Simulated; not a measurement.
# BeBH (triplet): a spread of methods, bases and active spaces at a displaced geometry (v1)

What do other methods, bases and active spaces give for BeBH (triplet) at this geometry, and how long do they take?

Method: the settings change from run to run; program: unnamed code, Gaussian basis.

## Step 1: The geometry

The geometry is a PBE0/def2-TZVP stationary point (not a proven minimum) with its atoms shifted at random (size 0.040 Å).

3 atoms, charge 0, spin multiplicity 3.

Atoms are counted from 1 here; the program's logs count them from 0.

Bond lengths: B1–Be2 1.824 Å, B1–H3 1.137 Å. Angles: Be2–B1–H3 177.1°.

## Step 2: CISD/def2-SVP

File in.yaml:

```yaml
crystal:
  periodic: [false, false, false]
  atoms:
    - {symbol: B, position_ang: [-0.015433, -0.009008, 0.229446]}
    - {symbol: Be, position_ang: [-0.016266, -0.025151, -1.594520]}
    - {symbol: H, position_ang: [0.031698, 0.034159, 1.365074]}
basis:
  gaussian: {orbitals: def2-SVP}
magnetization: {spin_polarized: false, initial_magnetization: 2}
correlation: {active_space: {ras: {orbitals: [2, 2, 22], electrons: 6, max_holes: 2, max_particles: 2}, fixed_orbitals: true}}
accuracy: high
output: {forces: true}
```

Command:

```console
> dft run in.yaml --threads 1 --pin off --events-out ev --progress --plain --max-ram 2393MiB
```

The log of the run:

```text
Functional definition: HF
  name "HF"
  cite "Fock, Z. Phys. 61, 126 (1930) doi:10.1007/BF01340294"
  parent pbe
  exchange = exact_x
  correlation = 0
587 factors; integrals over basis functions are off by at most 3.2e-9 eV
mean field evaluation 1: about -1079.5715 eV, gradient 8.9e0 eV
mean field evaluation 2: about -1079.5743 eV, gradient 8.9e0 eV
mean field evaluation 4: about -1080.8935 eV, gradient 1.1e0 eV
mean field evaluation 8: about -1080.9198 eV, gradient 7.5e-3 eV
mean field evaluation 16: about -1080.9200 eV, gradient 7.3e-2 eV
mean field evaluation 32: about -1080.9212 eV, gradient 5.4e-4 eV
mean field evaluation 64: about -1080.9204 eV, gradient 6.9e-3 eV
mean field evaluation 96: about -1080.9175 eV, gradient 4.3e-1 eV
mean field -1080.92114980 eV, -39.7231195805 hartree, gradient 2.6e-8 eV, S^2 2.000000; 10 other end points of the search recorded, 0 dependent functions left out
reference -1080.92114980 eV, -39.7231195805 hartree; 6, 4 occupied and 22, 24 virtual orbitals, 587 factors
state -1083.41978359 eV, -39.8149426787 hartree
the calculation of the forces begins
Total energy: -1083.41978359 eV, -39.8149426787 hartree
Atom 0 at    -0.015433    -0.009008     0.229446 Å, force    -0.038681    -0.042854    -1.803106 eV/Å
Atom 1 at    -0.016266    -0.025151    -1.594520 Å, force    -0.013923    -0.009918    -0.003122 eV/Å
Atom 2 at     0.031698     0.034159     1.365074 Å, force     0.052603     0.052772     1.806229 eV/Å
Dipole moment:     0.007564     0.007052     0.196858 e Å
```

Run time: 2.1 s. Hardware: 1 thread of Intel Xeon at 2.70GHz, shared host.

From the report: 11,098 determinants.

## Step 3: NEVPT4(SD)(2,3)/STO-3G

File in.yaml:

```yaml
crystal:
  periodic: [false, false, false]
  atoms:
    - {symbol: B, position_ang: [-0.015433, -0.009008, 0.229446]}
    - {symbol: Be, position_ang: [-0.016266, -0.025151, -1.594520]}
    - {symbol: H, position_ang: [0.031698, 0.034159, 1.365074]}
basis:
  gaussian: {orbitals: STO-3G}
magnetization: {spin_polarized: false, initial_magnetization: 2}
correlation: {method: fic_nevpt4_sd, electrons: valence, active_space: {window: {electrons: 2, orbitals: 3}}}
```

Launched as before.

The log of the run (excerpt; [...] marks lines left out):

```text
Functional definition: HF
  name "HF"
  cite "Fock, Z. Phys. 61, 126 (1930) doi:10.1007/BF01340294"
  parent pbe
[...]
133 factors; integrals over basis functions are off by at most 1.0e-3 eV
[...]
mean field -1067.00153380 eV, -39.2115831276 hartree, gradient 1.2e-6 eV, S^2 2.000000; 8 other end points of the search recorded, 0 dependent functions left out
reference -1067.00153380 eV, -39.2115831276 hartree; 6, 4 occupied and 5, 7 virtual orbitals, 133 factors
state -1067.00153380 eV, -39.2115831276 hartree
state -1067.00153380 eV, -39.2115831276 hartree; corrected -1068.41544707 eV, -39.2635434819 hartree
WARN: 1 active orbitals are nearly empty or full. The corrections depend on them more than the energy does, and are more stable in an active space without them
Total energy: -1068.41544707 eV, -39.2635434819 hartree
```

It took 0.7 s on 1 thread of Intel Xeon at 2.70GHz, shared host.

From the report: 5 determinants; active occupations 1.00, 1.00, 0.00. The report marks this result as in doubt.

## Step 4: BCCD(T) on UHF/def2-SVP

File in.yaml:

```yaml
crystal:
  periodic: [false, false, false]
  atoms:
    - {symbol: B, position_ang: [-0.015433, -0.009008, 0.229446]}
    - {symbol: Be, position_ang: [-0.016266, -0.025151, -1.594520]}
    - {symbol: H, position_ang: [0.031698, 0.034159, 1.365074]}
basis:
  gaussian: {orbitals: def2-SVP}
magnetization: {spin_polarized: true, initial_magnetization: 2}
correlation: {method: bccd_t, electrons: all}
scf: {omitted_lower_state_checks: [cluster_reference]}
```

Launched as before.

The log of the run (excerpt; [...] marks lines left out):

```text
Functional definition: HF
  name "HF"
  cite "Fock, Z. Phys. 61, 126 (1930) doi:10.1007/BF01340294"
  parent pbe
[...]
325 factors; integrals over basis functions are off by at most 7.8e-4 eV
[...]
mean field -1080.98412344 eV, -39.7254338192 hartree, gradient 2.4e-6 eV, S^2 2.006839; 9 other end points of the search recorded, 0 dependent functions left out
reference -1080.98412344 eV, -39.7254338192 hartree; 6, 4 occupied and 22, 24 virtual orbitals, 325 factors
second order -1.97069233 eV of doubles, -0.00000000 eV of singles
cycle   1  -2.38716927 eV  change   -4.2e-1 eV  update   5.3e-2
[...]
cycle  10  -2.57097556 eV  change   -1.1e-5 eV  update   7.8e-6
perturbative correction -0.05758645 eV, -0.0021162631 hartree
Total energy: -1083.61268546 eV, -39.8220316915 hartree
Checks for a lower state left out: cluster_reference
```

It took 0.89 s on 1 thread of Intel Xeon at 2.70GHz, shared host.

From the report: ⟨S²⟩ of the determinant 2.007 (pure triplet: 2.00); correlation -2.6286 eV; largest double amplitude 0.06.

## Step 5: CISD/x2c-TZVPPall

File in.yaml:

```yaml
crystal:
  periodic: [false, false, false]
  atoms:
    - {symbol: B, position_ang: [-0.015433, -0.009008, 0.229446]}
    - {symbol: Be, position_ang: [-0.016266, -0.025151, -1.594520]}
    - {symbol: H, position_ang: [0.031698, 0.034159, 1.365074]}
basis:
  gaussian: {orbitals: x2c-TZVPPall}
magnetization: {spin_polarized: false, initial_magnetization: 2}
correlation: {active_space: {ras: {orbitals: [2, 2, 58], electrons: 6, max_holes: 2, max_particles: 2}, fixed_orbitals: true}}
```

Launched as before.

The log of the run:

```text
Functional definition: HF
  name "HF"
  cite "Fock, Z. Phys. 61, 126 (1930) doi:10.1007/BF01340294"
  parent pbe
  exchange = exact_x
  correlation = 0
422 factors; integrals over basis functions are off by at most 1.2e-3 eV
mean field evaluation 1: about -1080.9198 eV, gradient 9.2e0 eV
mean field evaluation 2: about -1080.9218 eV, gradient 9.2e0 eV
mean field evaluation 4: about -1082.3633 eV, gradient 1.2e0 eV
mean field evaluation 8: about -1082.4010 eV, gradient 2.7e-1 eV
mean field evaluation 16: about -1082.4040 eV, gradient 1.5e-1 eV
mean field evaluation 32: about -1082.4051 eV, gradient 3.6e-3 eV
mean field evaluation 64: about -1082.4052 eV, gradient 3.2e-3 eV
mean field evaluation 96: about -1082.4038 eV, gradient 2.6e-6 eV
mean field -1082.40505202 eV, -39.7776519813 hartree, gradient 1.5e-10 eV, S^2 2.000000; 8 other end points of the search recorded, 0 dependent functions left out
reference -1082.40505202 eV, -39.7776519813 hartree; 6, 4 occupied and 58, 60 virtual orbitals, 422 factors
state -1085.45802665 eV, -39.8898467295 hartree
Total energy: -1085.45802665 eV, -39.8898467295 hartree
Relativity: scalar
```

Wall time 7 s (1 thread of Intel Xeon at 2.70GHz, shared host).

From the report: 74,434 determinants.

## Step 6: CASSCF(6,5)/STO-3G

File in.yaml:

```yaml
crystal:
  periodic: [false, false, false]
  atoms:
    - {symbol: B, position_ang: [-0.015433, -0.009008, 0.229446]}
    - {symbol: Be, position_ang: [-0.016266, -0.025151, -1.594520]}
    - {symbol: H, position_ang: [0.031698, 0.034159, 1.365074]}
basis:
  gaussian: {orbitals: STO-3G}
magnetization: {spin_polarized: false, initial_magnetization: 2}
correlation: {active_space: {window: {electrons: 6, orbitals: 5}, states: [{multiplicity: 3, weights: [1, 1]}], root: 1}}
output: {forces: true}
```

The command is unchanged.

The log of the run (excerpt; [...] marks lines left out):

```text
Functional definition: HF
  name "HF"
  cite "Fock, Z. Phys. 61, 126 (1930) doi:10.1007/BF01340294"
  parent pbe
[...]
166 factors; integrals over basis functions are off by at most 2.2e-7 eV
[...]
mean field -1067.00162095 eV, -39.2115863303 hartree, gradient 2.3e-10 eV, S^2 2.000000; 8 other end points of the search recorded, 0 dependent functions left out
reference -1067.00162095 eV, -39.2115863303 hartree; 6, 4 occupied and 5, 7 virtual orbitals, 166 factors
state -1067.21517797 eV, -39.2194344060 hartree
state -1067.21308732 eV, -39.2193575759 hartree
[...]
Total energy: -1067.21308732 eV, -39.2193575759 hartree
Atom 0 at    -0.015433    -0.009008     0.229446 Å, force     0.075194     0.032591    -2.443196 eV/Å
Atom 1 at    -0.016266    -0.025151    -1.594520 Å, force    -0.041020    -0.015075     1.650020 eV/Å
Atom 2 at     0.031698     0.034159     1.365074 Å, force    -0.034174    -0.017517     0.793176 eV/Å
Dipole moment:    -0.008964    -0.005373     0.116807 e Å
```

Wall time 0.27 s (1 thread of Intel Xeon at 2.70GHz, shared host).

From the report: 100 determinants; active occupations 2.00, 1.98, 1.00, 0.51, 0.51.

## Step 7: All runs side by side

 † marks a result that the program doubts.

```
                                    level         correlated  functions  energy (eV)    time
                            CISD/def2-SVP  outside noble gas         28   -1083.4198   2.1 s
                 NEVPT4(SD)(2,3)/STO-3G †            valence         11   -1068.4154   0.7 s
                  BCCD(T) on UHF/def2-SVP                all         28   -1083.6127  0.89 s
                        CISD/x2c-TZVPPall            valence         64   -1085.4580     7 s
CASSCF(6,5)/STO-3G (root 1 of an average)                            11   -1067.2131  0.27 s
```

## Step 8: Outcome

| quantity | value |
| --- | --- |
| runs | 5 |
| quickest | CASSCF(6,5)/STO-3G (root 1 of an average), 0.27 s |
| slowest | CISD/x2c-TZVPPall, 7 s |

**Reading.** Total energies in different bases or with other cores can't be set against each other. CISD/x2c-TZVPPall took 26 times as long as CASSCF(6,5)/STO-3G (root 1 of an average).
